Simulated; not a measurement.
**AlN: a line through a two-coordinate scan**

Aim: follow the energy of AlN (Fm-3m, No. 225; 4 atoms in the cell) along one coordinate, amplitude of mode 12 (699 cm⁻¹), with the other held at amplitude of mode 10 (548 cm⁻¹) = −0.038 Å.

Program: an electronic-structure code. Level of theory: DFT PBE, scalar-relativistic, plane waves, PAW. These are calculated values, not measurements.

7 further runs of the same task are left out: 7 set aside as unsound or not needed.

## 1. The system as given

It takes space group Fm-3m (No. 225, cubic). The conventional cell has a = 4.071 Å, b = 4.071 Å, c = 4.071 Å, α = 90.00°, β = 90.00°, γ = 90.00°. Al (site symmetry m-3m) has 6 N at 2.04 Å as nearest neighbours. N (site symmetry m-3m) has 6 Al at 2.04 Å as nearest neighbours.

As a file:

```cif
data_structure
_symmetry_space_group_name_H-M 'Fm-3m'
_symmetry_Int_Tables_number 225
_cell_length_a 4.0706
_cell_length_b 4.0706
_cell_length_c 4.0706
_cell_angle_alpha 90.000
_cell_angle_beta 90.000
_cell_angle_gamma 90.000
_cell_volume 67.45
loop_
_atom_site_label
_atom_site_type_symbol
_atom_site_symmetry_multiplicity
_atom_site_Wyckoff_symbol
_atom_site_fract_x
_atom_site_fract_y
_atom_site_fract_z
_atom_site_occupancy
Al1 Al 4 b 0.50000 0.00000 0.00000 1
N1 N 4 a 0.00000 0.00000 0.00000 1
```

It goes back to an entry of the Materials Project, which need not be the stable form.

This cell was relaxed beforehand with the same method: volume 8.43 Å³/atom, gap on the mesh 4.43 eV.

## 2. The scan

The energy is mapped over two normal modes frozen in (zone-centre modes of the cell shown, which folds in the wave vector (0, 1/2, 1/2) of the primitive cell).

- amplitude of mode 10 (548 cm⁻¹), largest displacement: 11 values from −0.095 to 0.095 Å
- amplitude of mode 12 (699 cm⁻¹), largest displacement: 11 values from −0.077 to 0.077 Å

Nothing else is relaxed (the cell and all other modes fixed). Energies count from the relaxed high-symmetry cell. Points are written as (first, second).

The modes come from a phonon run on the reference cell, made beforehand.

Displacement patterns for an amplitude of 1 (Å):

```tsv
atom	x1	y1	z1	x2	y2	z2
Al1	0.000	0.188	0.000	-0.002	0.000	0.000
Al2	0.000	-0.188	0.000	0.002	0.000	0.000
N3	0.000	1.000	0.000	1.000	0.000	0.000
N4	0.000	-1.000	0.000	-1.000	0.000	0.000
```

## 3. Point (−0.038 Å, −0.062 Å)

The input, input.yaml:

```yaml
crystal:
  lattice:
    - [0.0, -2.0353166207, -2.0353166207]
    - [0.0, 2.0353166207, -2.0353166207]
    - [4.0706332413, 0.0, 0.0]
  atoms:
    - { symbol: Al, position: [0.5017581551, 0.4982418449, 2.77102e-05] }
    - { symbol: Al, position: [-0.0017581551, 0.0017581551, 0.4999722898] }
    - { symbol: "N", position: [0.5093351569, 0.4906648431, 0.4848672193] }
    - { symbol: "N", position: [-0.0093351569, 1.0093351569, 0.0151327807] }
basis:
  ecutwfc: 520.0
kpoints:
  mp_grid: { grid: [8, 8, 6] }
hamiltonian:
  xc: pbe
  pseudopotentials: { kind: paw }
scf:
  occupations: { method: gaussian, width: 0.05 }
output:
  forces: true
  stress: true
  eigenvalues: true
```

On the command line:

```sh
dft run input.yaml --threads 1 --pin off --max-ram 2048MiB --backend cpu --events-out ev --progress --plain --runs-dir out
```

The program printed (excerpt; [...] marks lines left out):

```text
Warning: RAYON_NUM_THREADS=1 ignored (pool sized by the plan → 1); use --threads N
[...]
Pseudopotentials: kind: paw
Pseudopotential: Al, paw, valence charge 3, recommended cutoff 420 eV (normal), Al.paw
Pseudopotential: N, paw, valence charge 5, recommended cutoff 420 eV (normal), N.paw
Functional definition: PBE
[...]
Crystal: 4 atoms, lattice volume = 33.725 Å³
Basis set: ecut = 520 eV, 919 PW (Γ), exchange–correlation on 48×48×64 points (8 copies of the dense FFT grid, shifted against one another)
Bands: 12, of which v1, the nominal top of the filled ones, is band 8 counted from 1 (7 counted from 0)
Symmetry: 4 space group operations
Space group: C2/m (ITA 12), of the structure as read, at distance tolerance 3.2e-5 Å
k-points: 114 of 384
[...]
SCF iter   1: F=—  HF=-1847.721708 eV  |F-HF|=—  |Δ(HF+E_count)|=         —  Δρ=1.68e-3  dr2=2.91e-4  ethr=1.77e-3  ⟨swp⟩=6.0  Hψ=8959  notcnv=0
[...]
SCF iter   6: F=-1847.722025 eV  HF=-1847.722025 eV  |F-HF|=2.31e-10  |Δ(HF+E_count)|=   1.74e-8  Δρ=1.98e-6  dr2=3.94e-10  ethr=9.60e-11  ⟨swp⟩=1.8  Hψ=5135  notcnv=0
[...]
SCF converged after 6 iterations
Free energy (F): -1847.722025 eV
[...]
E sigma→0 (E₀):  -1847.722025 eV
Fermi energy:    13.162284 eV
[...]
--- Forces (eV/Å), atoms counted from 1 ---
  atom   1  Al    -0.02015917     0.21855826     0.00000000
  atom   2  Al     0.02015917    -0.21855826     0.00000000
  atom   3  N      1.56321414     0.59383500     0.00000000
  atom   4  N     -1.56321414    -0.59383500     0.00000000
[...]
--- Stress (GPa, compression-positive) ---
        1.937122       0.407354       0.000000
        0.407352       1.567760       0.000000
        0.000000       0.000000       0.372899
  P = ⅓ Tr σ = 1.2926 GPa (12.926 kbar)
--- Band table (eV; the first three rows and the last of 114) ---
  k-point 0: bands = ["-6.4263", "-2.2721", "3.7031", "8.1838", "8.1960", "10.8397", "10.9463", "10.9778", "15.4889", "16.2300", "16.2970", "22.8114"]
[...]
```

Run time: 6 s. Hardware: 1 thread of Arm Neoverse N1, shared host; peak memory 0.33 GiB.

On the map this point reads 120 meV.

## 4. Point (−0.038 Å, −0.046 Å)

The input, input.yaml:

```yaml
crystal:
  lattice:
    - [0.0, -2.0353166207, -2.0353166207]
    - [0.0, 2.0353166207, -2.0353166207]
    - [4.0706332413, 0.0, 0.0]
  atoms:
    - { symbol: Al, position: [0.5017581551, 0.4982418449, 2.07827e-05] }
    - { symbol: Al, position: [-0.0017581551, 0.0017581551, 0.4999792173] }
    - { symbol: "N", position: [0.5093351569, 0.4906648431, 0.4886504145] }
    - { symbol: "N", position: [-0.0093351569, 1.0093351569, 0.0113495855] }
basis:
  ecutwfc: 520.0
kpoints:
  mp_grid: { grid: [8, 8, 6] }
hamiltonian:
  xc: pbe
  pseudopotentials: { kind: paw }
scf:
  occupations: { method: gaussian, width: 0.05 }
output:
  forces: true
  stress: true
  eigenvalues: true
  write_density: true
  write_potential: true
  elf: true
  volumetric_format: npy
```

On the command line:

```sh
dft run input.yaml --threads 1 --pin off --max-ram 2048MiB --backend cpu --events-out ev --progress --plain --runs-dir out
```

The program printed:

```text
Warning: RAYON_NUM_THREADS=1 ignored (pool sized by the plan → 1); use --threads N
Engine: dft, aarch64-unknown-linux-gnu
Pseudopotentials: kind: paw
Pseudopotential: Al, paw, valence charge 3, recommended cutoff 420 eV (normal), Al.paw
Pseudopotential: N, paw, valence charge 5, recommended cutoff 420 eV (normal), N.paw
Functional definition: PBE
  parameter kappa = 0.804
  parameter beta = 0.06672455060314922
  exchange = pbe_x(kappa = kappa, mu = beta*pi^2/3)
  correlation = pbe_c(beta = beta)
Crystal: 4 atoms, lattice volume = 33.725 Å³
Basis set: ecut = 520 eV, 919 PW (Γ), exchange–correlation on 48×48×64 points (8 copies of the dense FFT grid, shifted against one another)
Bands: 12, of which v1, the nominal top of the filled ones, is band 8 counted from 1 (7 counted from 0)
Symmetry: 4 space group operations
Space group: C2/m (ITA 12), of the structure as read, at distance tolerance 3.2e-5 Å
k-points: 114 of 384
Non-local potential: Al, projectors of the file, l = 0: 2, l = 1: 2, l = 2: 1
Non-local potential: N, projectors of the file, l = 0: 2, l = 1: 2, l = 2: 1
PAW form: soft (Blöchl's): semilocal exchange-correlation on the pseudo side does not see the compensation charge
PAW one-centre angular grid: Al, 110 points (default); XC on 64 Gauss nodes
PAW one-centre angular grid: N, 110 points (default); XC on 64 Gauss nodes
Initial density: superposition of atomic densities (neutral atoms: chi_scale 0, normalization atom), corrected by the library's trained network
Initial wavefunctions: pseudopotential atomic-orbital guess
Functional: x = pbe(κ = 0.804, μ = 0.2195149727645171), c = pbe(β = 0.06672455060314922)
SCF iter   1: F=—  HF=-1847.763774 eV  |F-HF|=—  |Δ(HF+E_count)|=         —  Δρ=1.65e-3  dr2=2.43e-4  ethr=1.77e-3  ⟨swp⟩=5.9  Hψ=8925  notcnv=0
preconditioner: auto → none  [insulator: Δε(μ)=4.385 eV  Ē_g=14.349 eV  σ=0.050 eV  W_gap=1.00  n_scr=6 (ndim 8)  ℏωp=25.6 eV  f_vac=0.000  D(μ)=0.00/eV (n_scr^D=0)  ε∞_Penn≈4.2]
SCF iter   2: F=—  HF=-1847.764022 eV  |F-HF|=—  |Δ(HF+E_count)|=   2.49e-4  Δρ=7.64e-4  dr2=4.49e-5  ethr=1.52e-6  ⟨swp⟩=2.3  Hψ=3184  notcnv=0
SCF iter   3: F=—  HF=-1847.764074 eV  |F-HF|=—  |Δ(HF+E_count)|=   5.17e-5  Δρ=1.91e-4  dr2=1.30e-5  ethr=2.81e-7  ⟨swp⟩=2.0  Hψ=2051  notcnv=0
SCF iter   4: F=—  HF=-1847.764073 eV  |F-HF|=—  |Δ(HF+E_count)|=   7.32e-7  Δρ=3.64e-5  dr2=1.80e-7  ethr=8.10e-8  ⟨swp⟩=2.3  Hψ=2105  notcnv=0
iter 5 did not close the SCF: its close was put off for the readings that it lacked (scf_convergence_deferred on its scf_iter line)
SCF iter   5: F=-1847.764073 eV  HF=-1847.764073 eV  |F-HF|=1.10e-8  |Δ(HF+E_count)|=   1.07e-7  Δρ=9.42e-6  dr2=1.22e-8  ethr=1.13e-9  ⟨swp⟩=2.0  Hψ=2122  notcnv=0
SCF iter   6: F=-1847.764073 eV  HF=-1847.764073 eV  |F-HF|=1.49e-10  |Δ(HF+E_count)|=   1.29e-8  Δρ=1.98e-6  dr2=4.40e-10  ethr=7.65e-11  ⟨swp⟩=4.8  Hψ=7995  notcnv=0
SCF 1 converged in 6 iterations: F = -1847.764073 eV  dr2 = 4.40e-10
SCF converged after 6 iterations
Free energy (F): -1847.764073 eV
Harris-Foulkes:  -1847.764073 eV  (|F-HF|=1.49e-10)
Internal energy: -1847.764073 eV  (E = F + TS)
E sigma→0 (E₀):  -1847.764073 eV
Fermi energy:    13.158858 eV
--- Per-component energies (eV) ---
  E_band       = 74.383006
  E_kinetic    = 323.963419
  E_local      = -343.818874  (includes V_loc(G=0)·N_el)
  E_nonlocal   = 108.490912
  E_hartree    = 125.306498
  E_xc         = -205.817079
  E_vxc        = -219.089856  (∫ρ·V_xc dr)
  E_paw        = -1189.507471  (= ΣΔE_a)
  E_vpaw       = -45.775354  (= ΣTr[D̂ρ^β])
  E_aug_tail   = 0.000019  (compensation charges beyond the density's cutoff)
  E_ewald      = -666.381497
  E_smearing   = -0.000000  (= −TS)
  E_closure    = 0.000000  (closes the sum)
  Σ components = -1847.764073   (vs F -1847.764073, Δ=0.00e0)
--- Forces (eV/Å), atoms counted from 1 ---
  atom   1  Al    -0.01071452     0.21815825     0.00000000
  atom   2  Al     0.01071452    -0.21815825     0.00000000
  atom   3  N      1.16791125     0.59352478     0.00000000
  atom   4  N     -1.16791125    -0.59352478     0.00000000
  max |Σ_I F_I| component: 0.00e0 eV/Å
--- Stress (GPa, compression-positive) ---
        1.152993       0.307363       0.000000
        0.307361       1.355513       0.000000
        0.000000       0.000000       0.158900
  P = ⅓ Tr σ = 0.8891 GPa (8.891 kbar)
--- Band table (eV; the first three rows and the last of 114) ---
  k-point 0: bands = ["-6.4215", "-2.2812", "3.7037", "8.1887", "8.2008", "10.8784", "10.9349", "10.9663", "15.4466", "16.2635", "16.2967", "22.8345"]
  k-point 1: bands = ["-6.2366", "-2.7510", "4.2648", "8.3253", "8.3367", "10.2265", "10.6862", "10.6941", "15.8353", "16.5297", "16.9416", "21.8251"]
  k-point 2: bands = ["-5.6994", "-3.7576", "5.5639", "8.7159", "8.7261", "8.7839", "10.0836", "10.0846", "16.9979", "17.2332", "18.1878", "19.9924"]
  k-point 113: bands = ["-2.1469", "-2.1438", "5.1790", "5.1894", "5.5170", "5.5371", "7.1070", "7.1158", "18.7021", "18.7281", "20.9560", "21.0754"]
```

It took 8.6 s on 1 thread of Arm Neoverse N1, shared host; peak memory 0.33 GiB.

Axes a, b and c in the maps are those of this run's conventional cell (a, b, c = 4.071, 4.071, 4.071 Å).

Density in a lattice plane of the grid's cell (edges 4.07 and 4.07 Å, at 0.000 of the third edge), which holds Al and N.

Ten even steps from '0' (0.05 e/Å³) to '9' (3.65 e/Å³):
```
986421100000000000123589
764311000000000000112356
332110000000000000011223
211100000000000000000111
110000000001110000000001
000000000111211100000000
000000001123332211000000
000000011346765321100000
000000112468998532100000
000000113589999642100000
000000112579998632100000
000000012357886421100000
000000001234554211000000
000000000112222110000000
111000000011111000000011
221100000000000000001122
543210000000000000011245
875321000000000000112468
997521100000000000123689
998531100000000000124699
```
Columns run along the first of these edges and rows up along the second, over one cell in 24 and 20 even steps from the bottom left corner. Atoms in the plane (fractional): Al at (0.50, 0.00), Al at (1.00, 0.50), N at (0.51, 0.49), N at (0.99, 0.01).

ELF in the same plane.

Ten even steps from '0' (0.00) to '9' (0.85):
```
357999863000000037999864
789998642000000025789988
999876432111111123568999
998764322345654322346789
887542224578887542224578
654322346789998764322345
211123467899999986532111
000024689998788998752000
000036899975346899973000
000037899962015899974000
000036899973126899973000
000024689987668998752000
222123468999999987532112
765422346899999864322356
998642224689998642224689
999864322456765322346899
999986432122221123578999
678998642000000025789986
137999863000000037999852
026999873000000047999851
```
Columns run along the first of these edges and rows up along the second, over one cell in 24 and 20 even steps from the bottom left corner. Atoms in the plane (fractional): Al at (0.50, 0.00), Al at (1.00, 0.50), N at (0.51, 0.49), N at (0.99, 0.01).

Both are smooth fields of the valence electrons: close to the nuclei they are not physical.

The highest ELF values outside the cores: 0.86 in the shell around N, 0.7 Å from N.

On the map this point reads 78 meV.

[end of part 1 of 2]
